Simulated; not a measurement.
# SrNbB2: a trial structure relaxed, part 2 of 2

The task: take a trial cell of SrNbB2 to zero force and stress.

DFT PBE, scalar-relativistic, plane waves, PAW. The steps go on from the part before.

## 4. Spin check on a coarse mesh

input.yaml

```yaml
crystal:
  lattice:
    - [4.3800380845, 0.0, 0.0]
    - [0.0, 4.3800380845, 0.0]
    - [0.0, 0.0, 4.0842491547]
  atoms:
    - { symbol: Sr, position: [0.5, 0.5, 0.5] }
    - { symbol: Nb, position: [0.0, 0.0, 0.0], spin: 1.0 }
    - { symbol: B, position: [0.0, 0.5, 0.0475145851] }
    - { symbol: B, position: [0.5, 0.0, 0.9524854149] }
basis:
  ecutwfc: 420
kpoints:
  mp_grid: { grid: [4, 4, 4] }
hamiltonian:
  xc: pbe
scf:
  occupations: { method: gaussian, width: 0.1 }
  lower_state_search: "off"
output:
  forces: true
  stress: true
  eigenvalues: true
  populations: true
magnetization:
  spin_polarized: true
```

Started as:

```
dft run input.yaml --threads 1 --pin off --max-ram 2560MiB --backend cpu --events-out ev --progress --plain --runs-dir out
```

Log (excerpt; [...] marks lines left out):

```text
[...]
SCF converged after 17 iterations
Magnetization: 0.0000 μB (14.5000 up, 14.5000 down)
Absolute magnetization: 0.0000 μB (∫|ρ↑−ρ↓|, with the PAW one-centre terms)
Spin contamination: 0.0000 ħ² per cell (⟨S²⟩ above its minimum at these occupations)
[...]
  k-point 0 ↑: bands = ["-45.9986", "-25.5156", "-22.2484", "-22.0700", "-22.0700", "-7.5835", "-7.5835", "-7.5403", "0.8134", "2.8685", "7.2105", "8.4648", "8.4648", "8.9892", "9.1798", "9.1921", "9.1921", "10.9933", "12.1005"]
[...]
--- Löwdin populations: 4 sites ---
  site symbol       q [e]    m [muB]
     0     Sr      8.3308    -0.0000
     1     Nb     12.7422     0.0000
     2      B      3.8380    -0.0000
     3      B      3.8380    -0.0000
  spilling = 0.008653 (of n_electrons = 29.000000)
```

It took 10 s on 1 thread of Arm Neoverse V2, shared host; peak memory 0.35 GiB.

Site by site:

```
atom  Löwdin electrons
 Sr1              8.33
 Nb2             12.74
  B3              3.84
  B4              3.84
```

The Löwdin counts miss 0.25 of the 29 electrons, which the atomic orbitals do not span, so they are no charges.

The same cell is solved with trial moments on Nb. The largest site moment that stays is 0.00 μB and the cell's total 0.00 μB. The workflow keeps spin only above 0.25 μB on a site, so the next run goes without spin.

## 5. Relaxation on the finer mesh

The end of the coarse run is made exact in the group found at a tolerance of 0.06 Å and reduced to its primitive cell.

input.yaml

```yaml
crystal:
  lattice:
    - [4.3800380845, 0.0, 0.0]
    - [0.0, 4.3800380845, 0.0]
    - [0.0, 0.0, 4.0842491547]
  atoms:
    - { symbol: Sr, position: [0.5, 0.5, 0.5] }
    - { symbol: Nb, position: [0.0, 0.0, 0.0] }
    - { symbol: B, position: [0.0, 0.5, 0.0475145851] }
    - { symbol: B, position: [0.5, 0.0, 0.9524854149] }
basis:
  ecutwfc: 420
kpoints:
  mp_grid: { grid: [10, 10, 12] }
hamiltonian:
  xc: pbe
scf:
  occupations: { method: gaussian, width: 0.1 }
output:
  forces: true
  stress: true
  eigenvalues: true
relax:
  adjacent_minimum: "off"
  f_tol: 0.01
  max_steps: 80
  cell: { stress_tol: 0.05 }
```

Started as:

```
dft run input.yaml --threads 1 --pin off --max-ram 2560MiB --backend cpu --events-out ev --progress --plain --runs-dir out
```

Log:

```text
Warning: RAYON_NUM_THREADS=1 ignored (pool sized by the plan → 1); use --threads N
[... 10 set-up lines as earlier in the session ...]
Crystal: 4 atoms, lattice volume = 78.355 Å³
Basis set: ecut = 420 eV, 1509 PW (Γ), exchange–correlation on 60×60×60 points (8 copies of the dense FFT grid, shifted against one another)
Bands: 19, of which v1, the nominal top of the filled ones, is band 15 counted from 1 (14 counted from 0)
[... 1 set-up line as earlier in the session ...]
Space group: P-4m2 (ITA 115), of the structure as read, at distance tolerance 4.3e-5 Å
k-points: 147 of 1200 (time reversal used)
[... 10 set-up lines as earlier in the session ...]
SCF iter   1: F=—  HF=-8405.689939 eV  |F-HF|=—  |Δ(HF+E_count)|=         —  Δρ=6.68e-3  dr2=5.43e-2  ethr=1.77e-3  ⟨swp⟩=7.7  Hψ=17807  notcnv=0
preconditioner: auto → Kerker (q_TF=auto, 2.312 Å⁻¹)  [metal: Δε(μ)=0.002 eV  Ē_g=8.957 eV  σ=0.100 eV  W_gap=0.01  n_scr=18 (ndim 8)  ℏωp=18.3 eV  f_vac=0.000  D(μ)=2.62/eV (n_scr^D=18)]
SCF iter   2: F=—  HF=-8405.681192 eV  |F-HF|=—  |Δ(HF+E_count)|=   8.75e-3  Δρ=3.13e-3  dr2=7.29e-3  ethr=1.87e-4  ⟨swp⟩=1.6  Hψ=4323  notcnv=0
SCF iter   3: F=—  HF=-8405.680307 eV  |F-HF|=—  |Δ(HF+E_count)|=   8.85e-4  Δρ=1.33e-3  dr2=1.43e-3  ethr=2.51e-5  ⟨swp⟩=2.1  Hψ=3413  notcnv=0
SCF iter   4: F=—  HF=-8405.680218 eV  |F-HF|=—  |Δ(HF+E_count)|=   8.88e-5  Δρ=2.24e-4  dr2=5.14e-5  ethr=4.92e-6  ⟨swp⟩=2.0  Hψ=3458  notcnv=0
SCF iter   5: F=—  HF=-8405.680239 eV  |F-HF|=—  |Δ(HF+E_count)|=   2.13e-5  Δρ=5.97e-5  dr2=7.06e-6  ethr=1.77e-7  ⟨swp⟩=2.0  Hψ=3705  notcnv=0
SCF iter   6: F=—  HF=-8405.680239 eV  |F-HF|=—  |Δ(HF+E_count)|=   1.64e-7  Δρ=1.50e-5  dr2=2.84e-7  ethr=2.43e-8  ⟨swp⟩=2.1  Hψ=3580  notcnv=0
SCF iter   7: F=-8405.680239 eV  HF=-8405.680239 eV  |F-HF|=2.58e-8  |Δ(HF+E_count)|=   3.39e-8  Δρ=4.39e-6  dr2=4.04e-8  ethr=3.45e-10  ⟨swp⟩=6.8  Hψ=13682  notcnv=0
SCF 1 converged in 7 iterations: F = -8405.680239 eV  dr2 = 4.04e-8
relax step   1: F+E_penalty+E_count = -8405.68023925 eV  Δ(F+E_penalty+E_count) = +0.000e0 eV  max|allowed force component| = 1.172e-1 eV/Å  Δτ_max = 0.0000 Å  P = +0.004 GPa  Ω = 78.355 Å³  (7 SCF iters, dr2 threshold 1.00e-7 eV, accepted)
Crystal: 4 atoms, lattice volume = 78.436 Å³
Basis set: ecut = 420 eV, 1517 PW (Γ), exchange–correlation on 60×60×60 points (8 copies of the dense FFT grid, shifted against one another)
[... 2 set-up lines as earlier in the session ...]
iter 1 solved again at ethr=2.69e-5 eV; its pass at ethr=3.10e-3 eV (dr2=7.81e-3 eV) is discarded
SCF iter   1: F=—  HF=-8405.690850 eV  |F-HF|=—  |Δ(HF+E_count)|=         —  Δρ=2.97e-3  dr2=8.06e-3  ethr=2.69e-5  ⟨swp⟩=2.2  Hψ=17080  notcnv=0
preconditioner: auto → Kerker (q_TF=auto, 2.311 Å⁻¹)  [metal: Δε(μ)=0.012 eV  Ē_g=8.926 eV  σ=0.100 eV  W_gap=0.07  n_scr=18 (ndim 8)  ℏωp=18.3 eV  f_vac=0.000  D(μ)=2.62/eV (n_scr^D=18)]
SCF iter   2: F=—  HF=-8405.689537 eV  |F-HF|=—  |Δ(HF+E_count)|=   1.31e-3  Δρ=1.76e-3  dr2=2.98e-3  ethr=2.69e-5  ⟨swp⟩=1.0  Hψ=2793  notcnv=0
SCF iter   3: F=—  HF=-8405.688796 eV  |F-HF|=—  |Δ(HF+E_count)|=   7.42e-4  Δρ=2.44e-4  dr2=5.15e-5  ethr=1.03e-5  ⟨swp⟩=2.0  Hψ=3632  notcnv=0
SCF iter   4: F=—  HF=-8405.688825 eV  |F-HF|=—  |Δ(HF+E_count)|=   2.98e-5  Δρ=6.99e-5  dr2=2.87e-6  ethr=1.77e-7  ⟨swp⟩=2.0  Hψ=3779  notcnv=0
iter 5 did not close the SCF: its close was put off for the readings that it lacked (scf_convergence_deferred on its scf_iter line)
SCF iter   5: F=-8405.688826 eV  HF=-8405.688826 eV  |F-HF|=3.10e-8  |Δ(HF+E_count)|=   9.23e-7  Δρ=1.04e-5  dr2=6.60e-8  ethr=9.90e-9  ⟨swp⟩=2.1  Hψ=3800  notcnv=0
SCF iter   6: F=-8405.688826 eV  HF=-8405.688826 eV  |F-HF|=1.44e-10  |Δ(HF+E_count)|=   3.76e-8  Δρ=2.49e-6  dr2=6.55e-9  ethr=2.27e-10  ⟨swp⟩=2.9  Hψ=11371  notcnv=0
SCF 2 converged in 6 iterations: F = -8405.688826 eV  dr2 = 6.55e-9
relax step   2: F+E_penalty+E_count = -8405.68882628 eV  Δ(F+E_penalty+E_count) = -8.587e-3 eV  max|allowed force component| = 7.256e-2 eV/Å  Δτ_max = 0.0474 Å  P = -0.121 GPa  Ω = 78.436 Å³  energy of the carried Pulay correction = -2.723e-5 eV  (6 SCF iters, dr2 threshold 4.00e-7 eV, accepted)
Crystal: 4 atoms, lattice volume = 77.928 Å³
iter 1 solved again at ethr=7.99e-5 eV; its pass at ethr=3.10e-3 eV (dr2=2.32e-2 eV) is discarded
SCF iter   1: F=—  HF=-8405.705994 eV  |F-HF|=—  |Δ(HF+E_count)|=         —  Δρ=4.88e-3  dr2=2.37e-2  ethr=7.99e-5  ⟨swp⟩=1.3  Hψ=17652  notcnv=0
preconditioner: auto → Kerker (q_TF=auto, 2.314 Å⁻¹)  [metal: Δε(μ)=0.016 eV  Ē_g=8.933 eV  σ=0.100 eV  W_gap=0.09  n_scr=18 (ndim 8)  ℏωp=18.3 eV  f_vac=0.000  D(μ)=2.23/eV (n_scr^D=18)]
SCF iter   2: F=—  HF=-8405.701887 eV  |F-HF|=—  |Δ(HF+E_count)|=   4.11e-3  Δρ=2.90e-3  dr2=8.70e-3  ethr=7.99e-5  ⟨swp⟩=1.0  Hψ=2793  notcnv=0
SCF iter   3: F=—  HF=-8405.699756 eV  |F-HF|=—  |Δ(HF+E_count)|=   2.13e-3  Δρ=7.47e-4  dr2=8.07e-4  ethr=3.00e-5  ⟨swp⟩=2.0  Hψ=3697  notcnv=0
SCF iter   4: F=—  HF=-8405.699677 eV  |F-HF|=—  |Δ(HF+E_count)|=   7.96e-5  Δρ=3.13e-4  dr2=6.23e-5  ethr=2.78e-6  ⟨swp⟩=2.0  Hψ=3450  notcnv=0
SCF iter   5: F=—  HF=-8405.699715 eV  |F-HF|=—  |Δ(HF+E_count)|=   3.79e-5  Δρ=5.80e-5  dr2=2.15e-6  ethr=2.15e-7  ⟨swp⟩=2.1  Hψ=3487  notcnv=0
SCF iter   6: F=-8405.699716 eV  HF=-8405.699716 eV  |F-HF|=3.35e-8  |Δ(HF+E_count)|=   1.24e-6  Δρ=8.43e-6  dr2=3.59e-8  ethr=1.13e-9  ⟨swp⟩=7.1  Hψ=14582  notcnv=0
SCF 3 converged in 6 iterations: F = -8405.699716 eV  dr2 = 3.59e-8
relax step   3: F+E_penalty+E_count = -8405.69971607 eV  Δ(F+E_penalty+E_count) = -1.089e-2 eV  max|allowed force component| = 5.721e-2 eV/Å  Δτ_max = 0.0775 Å  P = +0.260 GPa  Ω = 77.928 Å³  energy of the carried Pulay correction = +1.451e-4 eV  (6 SCF iters, dr2 threshold 3.29e-7 eV, accepted)
Crystal: 4 atoms, lattice volume = 78.356 Å³
Basis set: ecut = 420 eV, 1533 PW (Γ), exchange–correlation on 60×60×60 points (8 copies of the dense FFT grid, shifted against one another)
iter 1 solved again at ethr=4.51e-4 eV; its pass at ethr=3.10e-3 eV (dr2=1.31e-1 eV) is discarded
SCF iter   1: F=—  HF=-8405.722891 eV  |F-HF|=—  |Δ(HF+E_count)|=         —  Δρ=1.15e-2  dr2=1.31e-1  ethr=4.51e-4  ⟨swp⟩=1.0  Hψ=18395  notcnv=0
preconditioner: auto → Kerker (q_TF=auto, 2.312 Å⁻¹)  [metal: Δε(μ)=0.000 eV  Ē_g=8.903 eV  σ=0.100 eV  W_gap=0.00  n_scr=18 (ndim 8)  ℏωp=18.3 eV  f_vac=0.000  D(μ)=2.78/eV (n_scr^D=18)]
SCF iter   2: F=—  HF=-8405.700003 eV  |F-HF|=—  |Δ(HF+E_count)|=   2.29e-2  Δρ=6.89e-3  dr2=4.95e-2  ethr=4.51e-4  ⟨swp⟩=1.0  Hψ=2793  notcnv=0
SCF iter   3: F=—  HF=-8405.687568 eV  |F-HF|=—  |Δ(HF+E_count)|=   1.24e-2  Δρ=1.02e-3  dr2=7.34e-4  ethr=1.71e-4  ⟨swp⟩=2.0  Hψ=3732  notcnv=0
SCF iter   4: F=—  HF=-8405.687832 eV  |F-HF|=—  |Δ(HF+E_count)|=   2.64e-4  Δρ=2.17e-4  dr2=2.67e-5  ethr=2.53e-6  ⟨swp⟩=2.2  Hψ=3649  notcnv=0
SCF iter   5: F=—  HF=-8405.687874 eV  |F-HF|=—  |Δ(HF+E_count)|=   4.17e-5  Δρ=3.10e-5  dr2=4.88e-7  ethr=9.22e-8  ⟨swp⟩=2.2  Hψ=3762  notcnv=0
SCF iter   6: F=-8405.687874 eV  HF=-8405.687874 eV  |F-HF|=1.43e-8  |Δ(HF+E_count)|=   5.39e-7  Δρ=6.80e-6  dr2=2.79e-8  ethr=1.03e-9  ⟨swp⟩=7.1  Hψ=14654  notcnv=0
SCF 4 converged in 6 iterations: F = -8405.687874 eV  dr2 = 2.79e-8
relax step   4: F+E_penalty+E_count = -8405.68787416 eV  Δ(F+E_penalty+E_count) = +1.184e-2 eV  max|allowed force component| = 9.063e-2 eV/Å  Δτ_max = 0.1972 Å  P = -0.676 GPa  Ω = 78.356 Å³  energy of the carried Pulay correction = -3.413e-7 eV  (6 SCF iters, dr2 threshold 2.99e-7 eV, rejected (line search))
Crystal: 4 atoms, lattice volume = 78.040 Å³
iter 1 solved again at ethr=1.50e-4 eV; its pass at ethr=3.10e-3 eV (dr2=4.34e-2 eV) is discarded
SCF iter   1: F=—  HF=-8405.715370 eV  |F-HF|=—  |Δ(HF+E_count)|=         —  Δρ=6.67e-3  dr2=4.42e-2  ethr=1.50e-4  ⟨swp⟩=1.0  Hψ=17749  notcnv=0
preconditioner: auto → Kerker (q_TF=auto, 2.313 Å⁻¹)  [metal: Δε(μ)=0.008 eV  Ē_g=8.927 eV  σ=0.100 eV  W_gap=0.04  n_scr=18 (ndim 8)  ℏωp=18.3 eV  f_vac=0.000  D(μ)=2.20/eV (n_scr^D=18)]
SCF iter   2: F=—  HF=-8405.707882 eV  |F-HF|=—  |Δ(HF+E_count)|=   7.49e-3  Δρ=3.98e-3  dr2=1.65e-2  ethr=1.50e-4  ⟨swp⟩=1.0  Hψ=2793  notcnv=0
SCF iter   3: F=—  HF=-8405.703901 eV  |F-HF|=—  |Δ(HF+E_count)|=   3.98e-3  Δρ=9.45e-4  dr2=1.21e-3  ethr=5.68e-5  ⟨swp⟩=2.0  Hψ=3699  notcnv=0
SCF iter   4: F=—  HF=-8405.703807 eV  |F-HF|=—  |Δ(HF+E_count)|=   9.34e-5  Δρ=4.16e-4  dr2=1.14e-4  ethr=4.18e-6  ⟨swp⟩=2.0  Hψ=3446  notcnv=0
SCF iter   5: F=—  HF=-8405.703849 eV  |F-HF|=—  |Δ(HF+E_count)|=   4.14e-5  Δρ=9.07e-5  dr2=5.53e-6  ethr=3.93e-7  ⟨swp⟩=2.2  Hψ=3553  notcnv=0
SCF iter   6: F=—  HF=-8405.703875 eV  |F-HF|=—  |Δ(HF+E_count)|=   2.62e-5  Δρ=1.24e-5  dr2=8.78e-8  ethr=1.91e-8  ⟨swp⟩=2.2  Hψ=3586  notcnv=0
SCF iter   7: F=—  HF=-8405.703873 eV  |F-HF|=—  |Δ(HF+E_count)|=   1.25e-6  Δρ=2.49e-6  dr2=3.59e-9  ethr=3.03e-10  ⟨swp⟩=2.0  Hψ=4771  notcnv=0
SCF iter   8: F=—  HF=-8405.703873 eV  |F-HF|=—  |Δ(HF+E_count)|=   2.10e-9  Δρ=4.72e-7  dr2=2.13e-10  ethr=1.24e-11  ⟨swp⟩=2.2  Hψ=3885  notcnv=0
SCF iter   9: F=-8405.703873 eV  HF=-8405.703873 eV  |F-HF|=3.64e-12  |Δ(HF+E_count)|=  2.18e-11  Δρ=9.24e-8  dr2=1.15e-11  ethr=1.00e-12  ⟨swp⟩=5.3  Hψ=11354  notcnv=0
SCF 5 converged in 9 iterations: F = -8405.703873 eV  dr2 = 1.15e-11
relax step   5: F+E_penalty+E_count = -8405.70387344 eV  Δ(F+E_penalty+E_count) = -4.157e-3 eV  max|allowed force component| = 1.435e-2 eV/Å  Δτ_max = 0.0850 Å  P = +0.041 GPa  Ω = 78.040 Å³  energy of the carried Pulay correction = +1.070e-4 eV  (9 SCF iters, accepted)
Crystal: 4 atoms, lattice volume = 78.125 Å³
iter 1 solved again at ethr=3.17e-6 eV; its pass at ethr=3.10e-3 eV (dr2=9.18e-4 eV) is discarded
SCF iter   1: F=—  HF=-8405.704289 eV  |F-HF|=—  |Δ(HF+E_count)|=         —  Δρ=9.81e-4  dr2=9.48e-4  ethr=3.17e-6  ⟨swp⟩=2.7  Hψ=16933  notcnv=0
preconditioner: auto → Kerker (q_TF=auto, 2.313 Å⁻¹)  [metal: Δε(μ)=0.005 eV  Ē_g=8.931 eV  σ=0.100 eV  W_gap=0.03  n_scr=18 (ndim 8)  ℏωp=18.3 eV  f_vac=0.000  D(μ)=2.21/eV (n_scr^D=18)]
SCF iter   2: F=—  HF=-8405.704132 eV  |F-HF|=—  |Δ(HF+E_count)|=   1.57e-4  Δρ=5.84e-4  dr2=3.46e-4  ethr=3.17e-6  ⟨swp⟩=1.0  Hψ=2793  notcnv=0
SCF iter   3: F=—  HF=-8405.704050 eV  |F-HF|=—  |Δ(HF+E_count)|=   8.29e-5  Δρ=1.69e-4  dr2=4.40e-5  ethr=1.19e-6  ⟨swp⟩=2.0  Hψ=3695  notcnv=0
SCF iter   4: F=—  HF=-8405.704066 eV  |F-HF|=—  |Δ(HF+E_count)|=   1.67e-5  Δρ=6.34e-5  dr2=2.64e-6  ethr=1.52e-7  ⟨swp⟩=2.0  Hψ=3425  notcnv=0
SCF iter   5: F=—  HF=-8405.704066 eV  |F-HF|=—  |Δ(HF+E_count)|=   3.95e-8  Δρ=1.54e-5  dr2=1.58e-7  ethr=9.10e-9  ⟨swp⟩=2.0  Hψ=3737  notcnv=0
SCF iter   6: F=-8405.704066 eV  HF=-8405.704066 eV  |F-HF|=9.33e-10  |Δ(HF+E_count)|=   1.03e-8  Δρ=2.18e-6  dr2=2.57e-9  ethr=4.44e-11  ⟨swp⟩=4.0  Hψ=12880  notcnv=0
SCF 6 converged in 6 iterations: F = -8405.704066 eV  dr2 = 2.57e-9
relax step   6: F+E_penalty+E_count = -8405.70406631 eV  Δ(F+E_penalty+E_count) = -1.929e-4 eV  max|allowed force component| = 9.906e-4 eV/Å  Δτ_max = 0.0169 Å  P = -0.011 GPa  Ω = 78.125 Å³  energy of the carried Pulay correction = +7.806e-5 eV  (6 SCF iters, dr2 threshold 1.29e-8 eV, accepted)
Initial wavefunctions: pseudopotential atomic-orbital guess (no wavefunctions were taken with the density)
iter 1 solved again at ethr=2.58e-6 eV; its pass at ethr=3.10e-3 eV (dr2=7.48e-4 eV) is discarded
SCF iter   1: F=—  HF=-8405.703955 eV  |F-HF|=—  |Δ(HF+E_count)|=         —  Δρ=1.61e-5  dr2=2.05e-8  ethr=2.58e-6  ⟨swp⟩=3.2  Hψ=23909  notcnv=0
eigensolver tolerance schedule: the retry pair's looser diagonalisation over-reported the residual by 36436.46 of it (diagonalisation noise at an unbounded share of the residual, at the tolerance the schedule requests for it); recorded, not acted on — ethr = c·dr2/N_el stays at c = 1.0e-1
preconditioner: auto → Kerker (q_TF=auto, 2.313 Å⁻¹)  [metal: Δε(μ)=0.004 eV  Ē_g=8.932 eV  σ=0.100 eV  W_gap=0.02  n_scr=18 (ndim 8)  ℏωp=18.3 eV  f_vac=0.000  D(μ)=2.21/eV (n_scr^D=18)]
SCF iter   2: F=—  HF=-8405.703977 eV  |F-HF|=—  |Δ(HF+E_count)|=   2.22e-5  Δρ=8.82e-6  dr2=7.92e-9  ethr=7.08e-11  ⟨swp⟩=4.0  Hψ=7699  notcnv=0
SCF iter   3: F=—  HF=-8405.703978 eV  |F-HF|=—  |Δ(HF+E_count)|=   1.49e-7  Δρ=2.85e-6  dr2=1.04e-9  ethr=2.73e-11  ⟨swp⟩=2.0  Hψ=3753  notcnv=0
SCF iter   4: F=—  HF=-8405.703978 eV  |F-HF|=—  |Δ(HF+E_count)|=   1.57e-8  Δρ=4.19e-7  dr2=1.23e-10  ethr=3.60e-12  ⟨swp⟩=2.5  Hψ=4350  notcnv=0
SCF iter   5: F=-8405.703978 eV  HF=-8405.703978 eV  |F-HF|=0.00e0  |Δ(HF+E_count)|=  3.64e-12  Δρ=1.93e-7  dr2=2.84e-11  ethr=1.00e-12  ⟨swp⟩=6.2  Hψ=12252  notcnv=0
SCF 7 converged in 5 iterations: F = -8405.703978 eV  dr2 = 2.84e-11
relax step   7: F+E_penalty+E_count = -8405.70397756 eV  Δ(F+E_penalty+E_count) = +8.875e-5 eV  max|allowed force component| = 9.849e-4 eV/Å  Δτ_max = 0.0000 Å  P = -0.012 GPa  Ω = 78.125 Å³  stress off target by 4.09e-2 GPa  SCF on the basis re-selected at this cell (its energy is not comparable with the rows above)  (5 SCF iters)
basis re-selected at this cell: Δ(F+E_penalty+E_count) = +8.875e-5 eV, ΔP = -0.001 GPa vs the last step (what re-selecting the basis moved, of the pressure what is left beyond the Pulay correction that the steps carried, after the strain that the cell walked since its last selection, with what the two solves' SCF thresholds leave and, on support functions, any second-order correction that the steps lacked; it is no measure of the basis error at this ecutwfc). This SCF's stress stands 4.09e-2 GPa from its target on what of the cell is left free (relax.cell.stress_tol is 5.00e-2 GPa) and its largest allowed force component is 9.85e-4 eV/Å (relax.f_tol is 1.00e-2 eV/Å): within both
SCF converged after 5 iterations
Free energy (F): -8405.703978 eV
Harris-Foulkes:  -8405.703978 eV  (|F-HF|=0.00e0)
Internal energy: -8405.692919 eV  (E = F + TS)
E sigma→0 (E₀):  -8405.698448 eV
Entropy (-TS):   -0.011059 eV (-2.765 meV/atom)
Fermi energy:    8.425251 eV
--- Per-component energies (eV) ---
  E_band       = -245.637957
  E_kinetic    = 724.074374
  E_local      = -1773.143447  (includes V_loc(G=0)·N_el)
  E_nonlocal   = 349.540374
  E_hartree    = 526.136971
  E_xc         = -408.325474
  E_vxc        = -444.854883  (∫ρ·V_xc dr)
  E_paw        = -5925.119624  (= ΣΔE_a)
  E_vpaw       = -153.528237  (= ΣTr[D̂ρ^β])
  E_aug_tail   = 0.000003  (compensation charges beyond the density's cutoff)
  E_ewald      = -1898.856096
  E_smearing   = -0.011059  (= −TS)
  E_closure    = -0.000000  (closes the sum)
  Σ components = -8405.703978   (vs F -8405.703978, Δ=0.00e0)
--- Forces (eV/Å), atoms counted from 1 ---
  atom   1  Sr     0.00000000     0.00000000    -0.00000000
  atom   2  Nb     0.00000000     0.00000000    -0.00000000
  atom   3  B     -0.00000000    -0.00000000    -0.00098494
  atom   4  B     -0.00000000    -0.00000000     0.00098494
  max |Σ_I F_I| component: 4.34e-19 eV/Å
--- Stress (GPa, compression-positive) ---
        0.002704       0.000000       0.000000
        0.000000       0.002704      -0.000000
        0.000000      -0.000000      -0.040921
  P = ⅓ Tr σ = -0.0118 GPa (-0.118 kbar)
--- Band table (eV; the first three rows and the last of 147) ---
  k-point 0: bands = ["-45.8715", "-25.4857", "-22.0841", "-21.9744", "-21.9744", "-7.5491", "-7.5491", "-7.5016", "0.8103", "2.8667", "7.4150", "8.5066", "8.5066", "9.0073", "9.3464", "9.4963", "9.4963", "10.9312", "11.8626"]
  k-point 1: bands = ["-45.8715", "-25.4850", "-22.0857", "-21.9742", "-21.9742", "-7.5471", "-7.5471", "-7.5211", "0.8676", "2.8893", "7.3488", "8.4525", "8.4525", "9.0246", "9.3723", "9.4520", "9.4520", "10.5585", "11.8518"]
  k-point 2: bands = ["-45.8713", "-25.4829", "-22.0899", "-21.9738", "-21.9738", "-7.5737", "-7.5415", "-7.5415", "1.0289", "2.9529", "7.1330", "8.3083", "8.3083", "9.0728", "9.3404", "9.3404", "9.5046", "9.9144", "11.8310"]
  k-point 146: bands = ["-45.8708", "-25.4660", "-22.1052", "-21.9741", "-21.9741", "-7.7221", "-7.6211", "-7.6211", "3.7689", "3.7689", "5.7936", "5.8313", "6.1912", "6.7259", "6.7259", "9.5947", "11.1806", "12.8265", "13.3621"]
--- Relaxed structure (6 steps of the walk, 5 accepted, 1 SCFs on fresh bases) ---
  F+E_penalty+E_count = -8405.70397756 eV   max|allowed force component| = 9.849e-4 eV/Å   (the final SCF, on the basis selected at the relaxed cell)
  cell:  # Å, volume = 78.1251 Å³
    - [4.3949986782448445, 0.0, 2.681027571739389e-32]
    - [4.928359506873877e-35, 4.3949986782448445, 0.0]
    - [2.499974745049273e-32, 0.0, 4.044576126867195]
  atoms:
    - { symbol: Sr, position: [0.5, 0.5, 0.5000000000000001] }
    - { symbol: Nb, position: [1.1858326842293297e-33, 0.0, -1.2742049348144341e-18] }
    - { symbol: B, position: [7.846007678968105e-34, 0.5, 0.0002680849546896598] }
    - { symbol: B, position: [0.5, 0.0, 0.9997319150453106] }
```

Wall time 2.4 min (1 thread of Arm Neoverse V2, shared host); peak memory 0.52 GiB.

Relaxation path:

```
step  E - E(step 1) (eV/cell)  largest force component (eV/Å)  pressure (GPa)  volume (Å³)
   1                   0.0000                          0.1172            0.00        78.36
   2                  -0.0086                          0.0726           -0.12        78.44
   3                  -0.0195                          0.0572            0.26        77.93
   4                  -0.0076                          0.0906           -0.68        78.36
   5                  -0.0236                          0.0143            0.04        78.04
   6                  -0.0238                          0.0010           -0.01        78.13
   7                  -0.0237                          0.0010           -0.01        78.13
```

Step 1 is the start. Step 7 repeats the geometry before it on a plane-wave basis chosen anew for that cell, so its energy need not be comparable with the rows above. Step 4 was tried and not accepted.

|  | before | after | change |
| --- | --- | --- | --- |
| a (Å) | 4.380 | 4.395 | +0.3 % |
| b (Å) | 4.380 | 4.395 | +0.3 % |
| c (Å) | 4.084 | 4.045 | -1.0 % |
| volume (Å³/atom) | 19.59 | 19.53 | -0.3 % |
| shortest distance (Å) | 2.199 | 2.197 | -0.1 % |
| space group (0.01 Å) | P-4m2 | P4/mmm | changed |

The run keeps the 8 symmetry operations of the start, so it could not have lowered the symmetry.

## 6. What came out

What follows sums up all 2 parts. Changes of volume or cell count from the first structure of part 1.

| quantity | value |
| --- | --- |
| symmetry at the end (tolerance 0.05 Å) | space group P4/mmm (No. 123) |
| conventional cell | a = 4.395 Å, b = 4.395 Å, c = 4.045 Å, α = 90.00°, β = 90.00°, γ = 90.00° |
| volume | 19.53 Å³/atom |
| energy over the elements | +0.66 eV/atom |
| gap on the mesh | none (metal) |

In words: The symmetry goes from space group P-4m2 (No. 115) to space group P4/mmm (No. 123) (read at 0.05 Å; 0.001 Å gives P-4m2 (No. 115)), and the volume per atom grows by 6.5 % from the first guess. With a positive formation energy it can't be a ground state. No finished test with a distortion of lower symmetry is shown, so the end may be a saddle point. Other magnetic orders were not searched.
